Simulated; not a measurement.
# B2W: what changed settings do, part 2 of 2

Aim: change settings of a sound input for B2W at random, sound and unsound, see how each run ends, and step back from each failure until it runs.

DFT PBE, scalar-relativistic, plane waves, PAW for the reference; the trials change it, as their inputs show. Earlier steps stand in the parts before.

These settings were drawn at random to show what each does; none of the numbers is a converged property of the crystal.

The input of step 2, to which the differences refer:

```yaml
crystal:
  lattice:
    - [3.0223864087, 0.0, 0.0]
    - [-1.5111932044, 2.61746341, 0.0]
    - [0.0, 0.0, 3.382029]
  atoms:
    - { symbol: B, position: [0.33333333, 0.66666667, 0.5] }
    - { symbol: B, position: [0.66666667, 0.33333333, 0.5] }
    - { symbol: W, position: [0.0, 0.0, 0.0] }
basis:
  ecutwfc: 420
kpoints:
  mp_grid: { grid: [6, 6, 4] }
hamiltonian:
  xc: pbe
scf:
  occupations: { method: gaussian, width: 0.1 }
output:
  forces: true
  stress: true
  eigenvalues: true
```

## Step 6: Trial 3

Input file input.yaml:

```yaml
crystal:
  lattice:
    - [3.0223864087, 0.0, 0.0]
    - [-1.5111932044, 2.61746341, 0.0]
    - [0.0, 0.0, 3.382029]
  atoms:
    - { symbol: B, position: [0.3333333333, 0.6666666667, 0.5] }
    - { symbol: B, position: [0.6666666667, 0.3333333333, 0.5] }
    - { symbol: W, position: [0.0, 0.0, 0.0] }
basis:
  ecutwfc: 420
kpoints:
  mp_grid: { grid: [6, 6, 4] }
hamiltonian:
  xc: pbe
  hubbard: { sites: [{ species: W, l: d, u_eff: 4.6 }] }
scf:
  occupations: { method: gaussian, width: 0.1 }
  algorithm: direct_min
  max_iter: 78
output:
  forces: true
  stress: true
  eigenvalues: true
```

Launch:

```
> dft run input.yaml --threads 1 --pin off --max-ram 1331MiB --backend cpu --events-out ev --progress --plain --runs-dir out
```

What it wrote:

```text
Warning: RAYON_NUM_THREADS=1 ignored (pool sized by the plan → 1); use --threads N
B: projections on atomic orbitals take those of the free atom [He] 2s2 2p1, of charge +0.00 (hamiltonian.pseudopotentials.projection_atoms); the dataset's partial waves leave at most 3.0e-9 of an orbital's norm unspanned inside its sphere
W: projections on atomic orbitals take those of the free atom [Kr 4d10 4f14] 5s2 5p6 5d4 6s2, of charge +0.00 (hamiltonian.pseudopotentials.projection_atoms); the dataset's partial waves leave at most 6.5e-5 of an orbital's norm unspanned inside its sphere
Engine: dft, x86_64-unknown-linux-gnu
Pseudopotentials: kind: paw
Pseudopotential: B, paw, valence charge 3, recommended cutoff 420 eV (normal), B.paw
Pseudopotential: W, paw, valence charge 14, recommended cutoff 420 eV (normal), W.paw
Functional definition: PBE
  parameter kappa = 0.804
  parameter beta = 0.06672455060314922
  exchange = pbe_x(kappa = kappa, mu = beta*pi^2/3)
  correlation = pbe_c(beta = beta)
davidson cushion auto → off  (block headroom 4 ≥ Hubbard manifold empty extent 3; pin scf.eigensolver.cushion to override)
Crystal: 3 atoms, lattice volume = 26.755 Å³
Basis set: ecut = 420 eV, 539 PW (Γ), exchange–correlation on 48×48×48 points (8 copies of the dense FFT grid, shifted against one another)
Bands: 14, of which v1, the nominal top of the filled ones, is band 10 counted from 1 (9 counted from 0)
Symmetry: 24 space group operations
Space group: P6/mmm (ITA 191), of the structure as read, at distance tolerance 3.0e-5 Å
k-points: 21 of 144
Non-local potential: B, projectors of the file, l = 0: 2, l = 1: 2, l = 2: 1
Non-local potential: W, projectors of the file, l = 0: 3, l = 1: 2, l = 2: 2, l = 3: 1
PAW form: soft (Blöchl's): semilocal exchange-correlation on the pseudo side does not see the compensation charge
PAW one-centre angular grid: B, 110 points (default); XC on 64 Gauss nodes
PAW one-centre angular grid: W, 590 points (default); XC on 64 Gauss nodes
Initial density: superposition of atomic densities (chi_scale 0.1, normalization cell, long waves kept (reshape's long-wave potential 0.00 eV rms))
Initial wavefunctions: pseudopotential atomic-orbital guess
Functional: x = pbe(κ = 0.804, μ = 0.2195149727645171), c = pbe(β = 0.06672455060314922)
iter 1 solved again at ethr=5.05e-2 eV; its pass at ethr=1.00e-1 eV (dr2=1.01e1 eV) is discarded
SCF iter   1: F=—  HF=-10693.637195 eV  |F-HF|=—  |Δ(HF+E_count)|=         —  Δρ=1.37e-1  dr2=1.01e1  ethr=5.05e-2  ⟨swp⟩=2.0  Hψ=1452  notcnv=0
preconditioner: auto → none  [insulator: Δε(μ)=0.117 eV  Ē_g=10.452 eV  σ=0.100 eV  W_gap=0.59  n_scr=8 (ndim 8)  ℏωp=24.9 eV  f_vac=0.000  D(μ)=1.60/eV (n_scr^D=20)  ε∞_Penn≈6.7]
SCF iter   2: F=—  HF=-10691.562135 eV  |F-HF|=—  |Δ(HF+E_count)|=    2.08e0  Δρ=5.69e-2  dr2=1.32e0  ethr=5.05e-2  ⟨swp⟩=3.6  Hψ=778  notcnv=0
iter 3 solved again at ethr=2.10e-4 eV; its pass at ethr=6.61e-3 eV (dr2=4.20e-2 eV) is discarded
SCF iter   3: F=—  HF=-10691.233852 eV  |F-HF|=—  |Δ(HF+E_count)|=   3.28e-1  Δρ=1.20e-2  dr2=4.52e-2  ethr=2.10e-4  ⟨swp⟩=3.1  Hψ=1258  notcnv=0  defer=1
SCF iter   4: F=—  HF=-10691.231685 eV  |F-HF|=—  |Δ(HF+E_count)|=   2.17e-3  Δρ=1.30e-3  dr2=4.46e-4  ethr=2.10e-4  ⟨swp⟩=2.0  Hψ=532  notcnv=0
SCF iter   5: F=—  HF=-10691.232478 eV  |F-HF|=—  |Δ(HF+E_count)|=   7.93e-4  Δρ=2.88e-4  dr2=2.23e-5  ethr=2.23e-6  ⟨swp⟩=3.1  Hψ=638  notcnv=0
SCF iter   6: F=—  HF=-10691.232471 eV  |F-HF|=—  |Δ(HF+E_count)|=   7.16e-6  Δρ=5.86e-5  dr2=8.32e-7  ethr=1.12e-7  ⟨swp⟩=2.8  Hψ=531  notcnv=0
SCF iter   7: F=-10691.232471 eV  HF=-10691.232471 eV  |F-HF|=2.59e-9  |Δ(HF+E_count)|=   1.11e-7  Δρ=5.14e-6  dr2=4.52e-9  ethr=4.16e-9  ⟨swp⟩=2.9  Hψ=569  notcnv=0
SCF 1 converged in 7 iterations: F = -10691.232471 eV  dr2 = 4.52e-9
  Residual-converged pass: ⟨swp⟩=3.2  Hψ=696  notcnv=0  max |occ|·‖R‖ = 6.6e-6 eV (tolerance 6.7e-6 eV)  dr2=4.74e-9  dr2_onsite=5.18e-9  max |Δocc| = 2.0e-9
SCF converged after 7 iterations
Stability not checked: this state was not tested for a lower state beside it, because a direct minimisation reached the state, and no test of it is asked (direct_minimisation; see scf.lower_state_search)
Free energy (F): -10691.232471 eV
Harris-Foulkes:  -10691.232471 eV  (|F-HF|=2.59e-9)
Internal energy: -10691.225810 eV  (E = F + TS)
E sigma→0 (E₀):  -10691.229140 eV
Entropy (-TS):   -0.006661 eV (-2.220 meV/atom)
Fermi energy:    20.001643 eV
--- Per-component energies (eV) ---
  E_band       = -59.743365
  E_kinetic    = 554.978690
  E_local      = -704.079795  (includes V_loc(G=0)·N_el)
  E_nonlocal   = 22.587944
  E_hartree    = 258.051284
  E_xc         = -333.534604
  E_vxc        = -318.209863  (∫ρ·V_xc dr)
  E_hubbard    = 5.534516  (on-site DFT+U / exact-exchange correction)
  E_vhub       = -0.099441  (the Hubbard potential's part of the band-sum identity)
  E_paw        = -8720.098291  (= ΣΔE_a)
  E_vpaw       = -131.023003  (= ΣTr[D̂ρ^β])
  E_aug_tail   = -0.000053  (compensation charges beyond the density's cutoff)
  E_ewald      = -1774.665500
  E_smearing   = -0.006661  (= −TS)
  E_closure    = 0.000000  (closes the sum)
  Σ components = -10691.232471   (vs F -10691.232471, Δ=0.00e0)
--- Forces (eV/Å), atoms counted from 1 ---
  atom   1  B      0.00000000     0.00000000     0.00000000
  atom   2  B     -0.00000000    -0.00000000     0.00000000
  atom   3  W      0.00000000     0.00000000     0.00000000
  max |Σ_I F_I| component: 3.70e-17 eV/Å
--- Stress (GPa, compression-positive) ---
       -5.321990       0.000000       0.000000
        0.000000      -5.321990       0.000000
        0.000000       0.000000      10.789963
  P = ⅓ Tr σ = 0.0487 GPa (0.487 kbar)
--- Band table (eV; the first three rows and the last of 21) ---
  k-point 0: bands = ["-54.9066", "-19.1671", "-18.9639", "-18.9639", "4.5637", "13.9955", "15.4873", "15.4873", "15.8456", "21.1590", "21.1590", "22.4876", "22.4876", "24.5826"]
  k-point 1: bands = ["-54.9060", "-19.2444", "-18.9583", "-18.9583", "5.4955", "11.8057", "16.1701", "16.1701", "17.3697", "19.4191", "19.4191", "20.8409", "20.8409", "25.0584"]
  k-point 2: bands = ["-54.9060", "-19.3194", "-18.9526", "-18.9526", "7.1093", "9.5281", "18.0354", "18.0354", "18.2051", "18.2051", "18.4633", "18.4633", "18.6966", "24.8745"]
  k-point 20: bands = ["-54.8631", "-19.3261", "-19.3261", "-19.2015", "9.6899", "9.6899", "13.0988", "14.8725", "14.8725", "20.6594", "23.2810", "24.5153", "24.5153", "24.6232"]
Occupation matrices written to <dir>
```

Wall time 6.5 s (1 thread of an x86-64 CPU, shared host); peak memory 0.3 GiB.

The run converges in 7 SCF iterations on 21 irreducible k-points: pressure 0.05 GPa, no gap on the mesh. It warns that the count of filled bands differs between k-points. Under a U the state reached may not be the lowest.

## Step 7: Trial 4

Input file input.yaml:

```yaml
crystal:
  lattice:
    - [3.0223864087, 0.0, 0.0]
    - [-1.5111932044, 2.61746341, 0.0]
    - [0.0, 0.0, 3.382029]
  atoms:
    - { symbol: B, position: [0.3333333333, 0.6666666667, 0.5] }
    - { symbol: B, position: [0.6666666667, 0.3333333333, 0.6478402462] }
    - { symbol: W, position: [0.0, 0.0, 0.0] }
basis:
  ecutwfc: 420
kpoints:
  mp_grid: { grid: [3, 1, 1] }
hamiltonian:
  xc: pbe
scf:
  occupations: { method: gaussian, width: 0.1 }
  lower_state_search: "off"
  max_iter: 20
output:
  forces: true
  stress: true
  eigenvalues: true
```

Launch:

```
> dft run input.yaml --threads 1 --pin off --max-ram 1331MiB --backend cpu --events-out ev --progress --plain --runs-dir out
```

What it wrote:

```text
Warning: crystal.symmetry: narrowed to the stabiliser of the k-point mesh — unitary ops 6 → 2; excluded 4 operations that carry a point of the 3×1×1 mesh (shift [0, 0, 0]) off the mesh (the run samples exactly the mesh kpoints.mp_grid names, as under crystal.symmetry.detect: false, and its converged state has the mesh's symmetry, not the crystal's; ε∞, the Born charges and the force constants of a linear response (`dielectric:` by the response, `phonons.method: dfpt`) are averaged over those of the crystal's operations that the state keeps within a tolerance, where `mesh_tensors`, `unaveraged_element` or `gamma_mean_max_change_ev_ang2` stands beside them; a row that `dielectric.field_direction` solves alone is averaged likewise, with nothing beside; a Γ-centred mesh of equal divisions is mapped onto itself by every operation and keeps the whole group, as does a half-shifted one under kpoints.further_shifts: images)
Warning: RAYON_NUM_THREADS=1 ignored (pool sized by the plan → 1); use --threads N
Engine: dft, x86_64-unknown-linux-gnu
Pseudopotentials: kind: paw
Pseudopotential: B, paw, valence charge 3, recommended cutoff 420 eV (normal), B.paw
Pseudopotential: W, paw, valence charge 14, recommended cutoff 420 eV (normal), W.paw
Functional definition: PBE
  parameter kappa = 0.804
  parameter beta = 0.06672455060314922
  exchange = pbe_x(kappa = kappa, mu = beta*pi^2/3)
  correlation = pbe_c(beta = beta)
Crystal: 3 atoms, lattice volume = 26.755 Å³
Basis set: ecut = 420 eV, 539 PW (Γ), exchange–correlation on 48×48×48 points (8 copies of the dense FFT grid, shifted against one another)
Bands: 14, of which v1, the nominal top of the filled ones, is band 10 counted from 1 (9 counted from 0)
Symmetry: 2 space group operations
k-points: 2 of 3 (time reversal used)
Non-local potential: B, projectors of the file, l = 0: 2, l = 1: 2, l = 2: 1
Non-local potential: W, projectors of the file, l = 0: 3, l = 1: 2, l = 2: 2, l = 3: 1
PAW form: soft (Blöchl's): semilocal exchange-correlation on the pseudo side does not see the compensation charge
PAW one-centre angular grid: B, 110 points (default); XC on 64 Gauss nodes
PAW one-centre angular grid: W, 590 points (default); XC on 64 Gauss nodes
Initial density: superposition of atomic densities (neutral atoms: chi_scale 0, normalization atom), corrected by the library's trained network
Initial wavefunctions: pseudopotential atomic-orbital guess
Functional: x = pbe(κ = 0.804, μ = 0.2195149727645171), c = pbe(β = 0.06672455060314922)
SCF iter   1: F=—  HF=-10692.137679 eV  |F-HF|=—  |Δ(HF+E_count)|=         —  Δρ=5.32e-2  dr2=6.56e-1  ethr=1.77e-3  ⟨swp⟩=5.0  Hψ=156  notcnv=0
preconditioner: auto → none  [insulator: Δε(μ)=0.444 eV  Ē_g=8.251 eV  σ=0.100 eV  W_gap=0.66  n_scr=8 (ndim 8)  ℏωp=24.9 eV  f_vac=0.000  D(μ)=11.49/eV (n_scr^D=302)  ε∞_Penn≈10.1]
SCF iter   2: F=—  HF=-10691.964740 eV  |F-HF|=—  |Δ(HF+E_count)|=   1.73e-1  Δρ=3.19e-2  dr2=2.52e-1  ethr=1.77e-3  ⟨swp⟩=2.5  Hψ=59  notcnv=0
SCF iter   3: F=—  HF=-10691.959946 eV  |F-HF|=—  |Δ(HF+E_count)|=   4.79e-3  Δρ=2.98e-2  dr2=1.82e-1  ethr=1.26e-3  ⟨swp⟩=2.5  Hψ=41  notcnv=0
SCF iter   4: F=—  HF=-10691.928606 eV  |F-HF|=—  |Δ(HF+E_count)|=   3.13e-2  Δρ=8.47e-3  dr2=1.01e-2  ethr=9.10e-4  ⟨swp⟩=2.0  Hψ=33  notcnv=0
SCF iter   5: F=—  HF=-10691.927324 eV  |F-HF|=—  |Δ(HF+E_count)|=   1.28e-3  Δρ=2.63e-3  dr2=1.54e-3  ethr=5.07e-5  ⟨swp⟩=1.0  Hψ=28  notcnv=0
SCF iter   6: F=—  HF=-10691.927198 eV  |F-HF|=—  |Δ(HF+E_count)|=   1.26e-4  Δρ=1.01e-3  dr2=2.47e-4  ethr=7.69e-6  ⟨swp⟩=1.0  Hψ=28  notcnv=0
SCF iter   7: F=—  HF=-10691.927173 eV  |F-HF|=—  |Δ(HF+E_count)|=   2.53e-5  Δρ=2.89e-4  dr2=1.75e-5  ethr=1.24e-6  ⟨swp⟩=1.0  Hψ=28  notcnv=0
SCF iter   8: F=—  HF=-10691.927159 eV  |F-HF|=—  |Δ(HF+E_count)|=   1.38e-5  Δρ=9.10e-5  dr2=1.73e-6  ethr=8.76e-8  ⟨swp⟩=1.5  Hψ=30  notcnv=0
SCF iter   9: F=-10691.927159 eV  HF=-10691.927159 eV  |F-HF|=4.26e-8  |Δ(HF+E_count)|=   2.04e-7  Δρ=1.76e-5  dr2=6.50e-8  ethr=5.00e-10  ⟨swp⟩=4.0  Hψ=106  notcnv=0
SCF 1 converged in 9 iterations: F = -10691.927159 eV  dr2 = 6.50e-8
SCF converged after 9 iterations
Free energy (F): -10691.927159 eV
Harris-Foulkes:  -10691.927159 eV  (|F-HF|=4.26e-8)
Internal energy: -10691.869231 eV  (E = F + TS)
E sigma→0 (E₀):  -10691.898195 eV
Entropy (-TS):   -0.057927 eV (-19.309 meV/atom)
Fermi energy:    19.911930 eV
--- Per-component energies (eV) ---
  E_band       = -53.111907
  E_kinetic    = 562.122381
  E_local      = -739.818122  (includes V_loc(G=0)·N_el)
  E_nonlocal   = 23.302471
  E_hartree    = 275.622920
  E_xc         = -333.866322
  E_vxc        = -318.712004  (∫ρ·V_xc dr)
  E_paw        = -8720.577035  (= ΣΔE_a)
  E_vpaw       = -131.256531  (= ΣTr[D̂ρ^β])
  E_aug_tail   = -0.000058  (compensation charges beyond the density's cutoff)
  E_ewald      = -1758.655466
  E_smearing   = -0.057927  (= −TS)
  E_closure    = -0.000000  (closes the sum)
  Σ components = -10691.927159   (vs F -10691.927159, Δ=0.00e0)
--- Forces (eV/Å), atoms counted from 1 ---
  atom   1  B      3.43367561     1.98243354    -0.33702908
  atom   2  B     -2.67146466    -1.54237084    -1.20093307
  atom   3  W     -0.76222944    -0.44007337     1.53795540
  max |Σ_I F_I| component: 1.85e-5 eV/Å
--- Stress (GPa, compression-positive) ---
        9.147605     -20.033240      15.625685
      -20.033240      32.279998       9.021494
       15.625696       9.021500      44.488694
  P = ⅓ Tr σ = 28.6388 GPa (286.388 kbar)
--- Band table (eV) ---
  k-point 0: bands = ["-54.4513", "-18.9650", "-18.6042", "-18.4174", "4.5758", "13.5970", "14.9990", "15.2114", "17.0862", "20.2691", "20.3123", "23.1607", "23.3649", "24.3613"]
  k-point 1: bands = ["-54.4244", "-19.1686", "-18.7672", "-18.5226", "6.7583", "11.5891", "14.0511", "15.6107", "15.7331", "19.8440", "19.8811", "21.9660", "22.2139", "23.9195"]
```

It took 1.3 s on 1 thread of an x86-64 CPU, shared host; peak memory 0.28 GiB.

The run converges in 9 SCF iterations on 2 irreducible k-points: energy 1.66 eV per atom above the reference, pressure 28.64 GPa, largest force 3.979 eV/Å, no gap on the mesh. It warns that the mesh lowers the symmetry.

## Step 8: The trials side by side

The summary covers parts 1 to 2.

| trial | keys drawn | first outcome | set back | last run, energy against the reference (per atom) | its CPU time |
| --- | --- | --- | --- | --- | --- |
| 1 | the occupations, the spin settings, the functional | converged | none | n/a | 1.9 s |
| 2 | the band count, the wavefunction cutoff, the k-points, the functional | refused | the k-points | n/a | 1.8 s |
| 3 | the Hubbard term, the solver, the spin settings | converged | none | n/a | 6.5 s |
| 4 | the structure, the SCF limits, the k-points, the search for lower states | converged | none | 1.66 eV | 1.2 s |

Of the 4 drawn inputs in this table 3 converged at once. Energies (at zero smearing) are compared only where functional, U, dispersion, potentials, charge, fields and number of atoms are the reference's. Settings here are deliberately varied, not converged.
